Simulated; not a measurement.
# CH6SeSi2: one molecule under many settings

How do the results and run time of CH6SeSi2 respond when the settings are drawn wide?

Computed with an electronic-structure code, Gaussian basis. Level: the settings change from run to run.

**1. The geometry**

The structure was relaxed beforehand with PBE0-D4 in a triple-zeta def2 set.

SMILES `C1[SiH2][Se][SiH2]1`, 10 atoms, charge 0, spin multiplicity 1.

Atoms are counted from 1 here; the program's logs count them from 0.

Bond lengths: C1–Si2 1.881 Å, C1–Si4 1.881 Å, C1–H5 1.091 Å, C1–H6 1.091 Å, Si2–Se3 2.294 Å, Si2–H7 1.486 Å, Si2–H8 1.486 Å, Se3–Si4 2.294 Å, Si4–H9 1.486 Å, Si4–H10 1.486 Å. Angles: Si2–C1–Si4 94.4°, Si2–C1–H5 113.3°, Si2–C1–H6 113.2°, Si4–C1–H5 113.3°, Si4–C1–H6 113.2°, H5–C1–H6 108.9°, C1–Si2–Se3 95.8°, C1–Si2–H7 114.0°, C1–Si2–H8 114.1°, Se3–Si2–H7 112.1°, Se3–Si2–H8 112.1°, H7–Si2–H8 108.5°, Si2–Se3–Si4 74.0°, C1–Si4–Se3 95.8°, C1–Si4–H9 114.1°, C1–Si4–H10 114.0°, Se3–Si4–H9 112.1°, Se3–Si4–H10 112.1° and more.

**2. PBEsol/def2-SVP**

Options: D4 dispersion, relativity set to none.

in.yaml

```yaml
crystal:
  periodic: [false, false, false]
  atoms:
    - {symbol: C, position_ang: [-0.564248, 0.431492, -0.592477]}
    - {symbol: Si, position_ang: [-0.247743, -1.386782, -0.226904]}
    - {symbol: Se, position_ang: [1.334002, -1.023925, 1.394416]}
    - {symbol: Si, position_ang: [0.688111, 1.053348, 0.666434]}
    - {symbol: H, position_ang: [-0.323042, 0.714531, -1.618356]}
    - {symbol: H, position_ang: [-1.586539, 0.742471, -0.370883]}
    - {symbol: H, position_ang: [0.298715, -2.149306, -1.379377]}
    - {symbol: H, position_ang: [-1.431080, -2.114894, 0.300188]}
    - {symbol: H, position_ang: [0.096836, 1.869132, 1.758750]}
    - {symbol: H, position_ang: [1.818286, 1.812733, 0.071208]}
basis:
  gaussian: {orbitals: def2-SVP}
hamiltonian: {xc: {name: PBEsol}, dispersion: d4, pseudopotentials: {relativity: none}}
output: {forces: true}
```

On the command line:

```bash
dft run in.yaml --threads 4 --pin off --events-out ev --progress --plain --max-ram 10444MiB
```

Standard output, shortened:

```text
Functional definition: PBEsol
  name "PBEsol"
  cite "Perdew et al., Phys. Rev. Lett. 100, 136406 (2008) doi:10.1103/PhysRevLett.100.136406"
  cite "Perdew, Burke & Ernzerhof, Phys. Rev. Lett. 77, 3865 (1996) doi:10.1103/PhysRevLett.77.3865"
  parent pbesol
[...]
1244 factors; their error is unknown
[...]
mean field -82129.55621326 eV, -3018.2055214247 hartree, gradient 3.5e-5 eV, S^2 0.000000; 0 other end points of the search recorded, 0 dependent functions left out
[...]
reference -82129.55624910 eV, -3018.2055227417 hartree; 37, 37 occupied and 75, 75 virtual orbitals, 1244 factors
Total energy: -82129.65400587 eV, -3018.2091152367 hartree
Atom 0 at    -0.564248     0.431492    -0.592477 Å, force     0.251708    -0.191194     0.258845 eV/Å
Atom 1 at    -0.247743    -1.386782    -0.226904 Å, force     0.081731     0.052991     0.083430 eV/Å
Atom 2 at     1.334002    -1.023925     1.394416 Å, force     0.190156    -0.146684     0.201035 eV/Å
Atom 3 at     0.688111     1.053348     0.666434 Å, force     0.012820    -0.126264     0.017738 eV/Å
Atom 4 at    -0.323042     0.714531    -1.618356 Å, force     0.139840     0.174263    -0.622428 eV/Å
Atom 5 at    -1.586539     0.742471    -0.370883 Å, force    -0.618968     0.190624     0.127685 eV/Å
Atom 6 at     0.298715    -2.149306    -1.379377 Å, force     0.134694    -0.199979    -0.314268 eV/Å
Atom 7 at    -1.431080    -2.114894     0.300188 Å, force    -0.322106    -0.190923     0.129577 eV/Å
Atom 8 at     0.096836     1.869132     1.758750 Å, force    -0.162185     0.225954     0.282170 eV/Å
Atom 9 at     1.818286     1.812733     0.071208 Å, force     0.292311     0.211212    -0.163784 eV/Å
Dipole moment:    -0.255701     0.195697    -0.266676 e Å
```

It took 0.95 s on 4 threads of AMD EPYC 7B13, shared host.

Largest force 0.661 eV/Å, dipole 2.01 D.

**3. r2SCANh/6-31G**

Set apart from the defaults: multiplicity 3.

in.yaml, as its differences from that of step 2:

```diff
@@ -14,4 +14,5 @@
 basis:
-  gaussian: {orbitals: def2-SVP}
-hamiltonian: {xc: {name: PBEsol}, dispersion: d4, pseudopotentials: {relativity: none}}
+  gaussian: {orbitals: 6-31G}
+magnetization: {spin_polarized: true, initial_magnetization: 2}
+hamiltonian: {xc: {name: r2SCANh}}
 output: {forces: true}
```

Same command.

Standard output, shortened:

```text
Functional definition: r2SCANh
  name "r2SCANh"
  cite "Bursch, Neugebauer, Ehlert & Grimme, J. Chem. Phys. 156, 134105 (2022) doi:10.1063/5.0086040"
  cite "Furness, Kaplan, Ning, Perdew & Sun, J. Phys. Chem. Lett. 11, 8208 (2020) doi:10.1021/acs.jpclett.0c02405"
  cite "Furness, Kaplan, Ning, Perdew & Sun, J. Phys. Chem. Lett. 11, 9248 (2020) doi:10.1021/acs.jpclett.0c03077"
  parent r2scan
[...]
849 factors; integrals over basis functions are off by at most 1.9e-4 eV
[...]
mean field -82219.98012868 eV, -3021.5285390248 hartree, gradient 7.4e-6 eV, S^2 2.005068; 4 other end points of the search recorded, 0 dependent functions left out
[...]
reference -82219.98014241 eV, -3021.5285395294 hartree; 38, 36 occupied and 38, 40 virtual orbitals, 849 factors
Total energy: -82219.98014241 eV, -3021.5285395294 hartree
Atom 0 at    -0.564248     0.431492    -0.592477 Å, force    -0.016600     0.009372    -0.008538 eV/Å
Atom 1 at    -0.247743    -1.386782    -0.226904 Å, force    -2.518830    -2.633292    -2.520683 eV/Å
Atom 2 at     1.334002    -1.023925     1.394416 Å, force     2.193850    -1.686322     2.313405 eV/Å
Atom 3 at     0.688111     1.053348     0.666434 Å, force     0.189226     4.424299     0.064390 eV/Å
Atom 4 at    -0.323042     0.714531    -1.618356 Å, force    -0.013453    -0.027971     0.090660 eV/Å
Atom 5 at    -1.586539     0.742471    -0.370883 Å, force     0.084641    -0.026900    -0.015370 eV/Å
Atom 6 at     0.298715    -2.149306    -1.379377 Å, force     0.187843    -0.097231    -0.200876 eV/Å
Atom 7 at    -1.431080    -2.114894     0.300188 Å, force    -0.207700    -0.089430     0.181222 eV/Å
Atom 8 at     0.096836     1.869132     1.758750 Å, force    -0.145977     0.070775     0.240048 eV/Å
Atom 9 at     1.818286     1.812733     0.071208 Å, force     0.247000     0.056700    -0.144257 eV/Å
Dipole moment:    -0.026830     0.020230    -0.026477 e Å
```

Run time: 12 s. Hardware: 4 threads of AMD EPYC 7B13, shared host; peak memory 0.36 GiB.

Largest force 4.431 eV/Å, dipole 0.21 D, ⟨S²⟩ 2.005.

**4. B97/def2-TZVPD**

Options: density fitting with cc-pVTZ-jkfit.

in.yaml, as its differences from that of step 3:

```diff
@@ -14,5 +14,4 @@
 basis:
-  gaussian: {orbitals: 6-31G}
-magnetization: {spin_polarized: true, initial_magnetization: 2}
-hamiltonian: {xc: {name: r2SCANh}}
+  gaussian: {orbitals: def2-TZVPD, fitting: {mean_field: cc-pVTZ-jkfit}}
+hamiltonian: {xc: {name: B97}}
 output: {forces: true}
```

The command is unchanged.

Standard output, shortened:

```text
Functional definition: B97
  name "B97"
  cite "Becke, J. Chem. Phys. 107, 8554 (1997) doi:10.1063/1.475007"
[...]
      + integral(e_c_pw_opposite_spin*poly(b97_u_opposite, cos0, cos1, cos2))
708 factors; integrals over basis functions are off by at most 3.1e-1 eV
[...]
mean field -82236.66002762 eV, -3022.1415140048 hartree, gradient 6.1e-5 eV, S^2 0.000000; 0 other end points of the search recorded, 0 dependent functions left out
[...]
reference -82236.66006358 eV, -3022.1415153264 hartree; 37, 37 occupied and 197, 197 virtual orbitals, 708 factors
Total energy: -82236.66006358 eV, -3022.1415153264 hartree
Atom 0 at    -0.564248     0.431492    -0.592477 Å, force    -0.064404     0.049225    -0.066700 eV/Å
Atom 1 at    -0.247743    -1.386782    -0.226904 Å, force    -0.107323    -0.233971    -0.104984 eV/Å
Atom 2 at     1.334002    -1.023925     1.394416 Å, force     0.158972    -0.122456     0.167524 eV/Å
Atom 3 at     0.688111     1.053348     0.666434 Å, force     0.080284     0.255624     0.074222 eV/Å
Atom 4 at    -0.323042     0.714531    -1.618356 Å, force    -0.007774     0.022821    -0.054082 eV/Å
Atom 5 at    -1.586539     0.742471    -0.370883 Å, force    -0.053452     0.023878    -0.009331 eV/Å
Atom 6 at     0.298715    -2.149306    -1.379377 Å, force    -0.012115    -0.001570     0.006396 eV/Å
Atom 7 at    -1.431080    -2.114894     0.300188 Å, force     0.006735    -0.001851    -0.011814 eV/Å
Atom 8 at     0.096836     1.869132     1.758750 Å, force     0.008955     0.003794    -0.009774 eV/Å
Atom 9 at     1.818286     1.812733     0.071208 Å, force    -0.009880     0.004506     0.008542 eV/Å
Dipole moment:    -0.249683     0.191190    -0.260668 e Å
```

It took 7 s on 4 threads of AMD EPYC 7B13, shared host; peak memory 0.52 GiB.

Largest force 0.278 eV/Å, dipole 1.96 D.

**5. revPBE0/6-31G**

Set apart from the defaults: charge +1, multiplicity 2, atoms shaken by 0.03 Å.

in.yaml

```yaml
crystal:
  periodic: [false, false, false]
  atoms:
    - {symbol: C, position_ang: [-0.544953, 0.390648, -0.627882]}
    - {symbol: Si, position_ang: [-0.283683, -1.445180, -0.238718]}
    - {symbol: Se, position_ang: [1.316716, -1.082370, 1.402746]}
    - {symbol: Si, position_ang: [0.704813, 1.054891, 0.632516]}
    - {symbol: H, position_ang: [-0.277907, 0.679399, -1.605077]}
    - {symbol: H, position_ang: [-1.567118, 0.746789, -0.356212]}
    - {symbol: H, position_ang: [0.275243, -2.177723, -1.453800]}
    - {symbol: H, position_ang: [-1.418623, -2.162500, 0.273527]}
    - {symbol: H, position_ang: [0.062901, 1.897193, 1.801330]}
    - {symbol: H, position_ang: [1.845646, 1.824947, 0.024540]}
basis:
  gaussian: {orbitals: 6-31G}
total_charge: 1
magnetization: {spin_polarized: true, initial_magnetization: 1}
hamiltonian: {xc: {name: revPBE0}}
output: {forces: true}
```

Launched as before.

Standard output, shortened:

```text
Functional definition: revPBE0
  name "revPBE0"
  cite "Zhang & Yang, Phys. Rev. Lett. 80, 890 (1998) doi:10.1103/PhysRevLett.80.890"
  cite "Adamo & Barone, J. Chem. Phys. 110, 6158 (1999) doi:10.1063/1.478522"
  cite "Perdew, Burke & Ernzerhof, Phys. Rev. Lett. 77, 3865 (1996) doi:10.1103/PhysRevLett.77.3865"
[...]
849 factors; integrals over basis functions are off by at most 1.9e-4 eV
[...]
mean field -82211.31279783 eV, -3021.2100204911 hartree, gradient 3.4e-5 eV, S^2 0.753606; 2 other end points of the search recorded, 0 dependent functions left out
[...]
reference -82211.31283347 eV, -3021.2100218009 hartree; 37, 36 occupied and 39, 40 virtual orbitals, 849 factors
Total energy: -82211.31283347 eV, -3021.2100218009 hartree
Atom 0 at    -0.544953     0.390648    -0.627882 Å, force    -0.917547     0.005769     2.010352 eV/Å
Atom 1 at    -0.283683    -1.445180    -0.238718 Å, force    -0.676846    -0.510030    -2.714315 eV/Å
Atom 2 at     1.316716    -1.082370     1.402746 Å, force     1.350985    -0.782998     1.373344 eV/Å
Atom 3 at     0.704813     1.054891     0.632516 Å, force    -0.544605     2.940745     0.444017 eV/Å
Atom 4 at    -0.277907     0.679399    -1.605077 Å, force     0.107980     0.296966    -1.502388 eV/Å
Atom 5 at    -1.567118     0.746789    -0.356212 Å, force     0.583164    -0.255814    -0.456947 eV/Å
Atom 6 at     0.275243    -2.177723    -1.453800 Å, force     0.184968     0.088837     0.583811 eV/Å
Atom 7 at    -1.418623    -2.162500     0.273527 Å, force    -0.789085    -0.597734     0.711943 eV/Å
Atom 8 at     0.062901     1.897193     1.801330 Å, force     0.566584    -0.858263    -0.671196 eV/Å
Atom 9 at     1.845646     1.824947     0.024540 Å, force     0.134402    -0.327478     0.221377 eV/Å
Dipole moment:    -0.240312     0.200774    -0.246853 e Å
```

Run time: 2.7 s. Hardware: 4 threads of AMD EPYC 7B13, shared host; peak memory 0.25 GiB.

Largest force 3.024 eV/Å, ⟨S²⟩ 0.754.

(Part 1 of 2 ends here.)
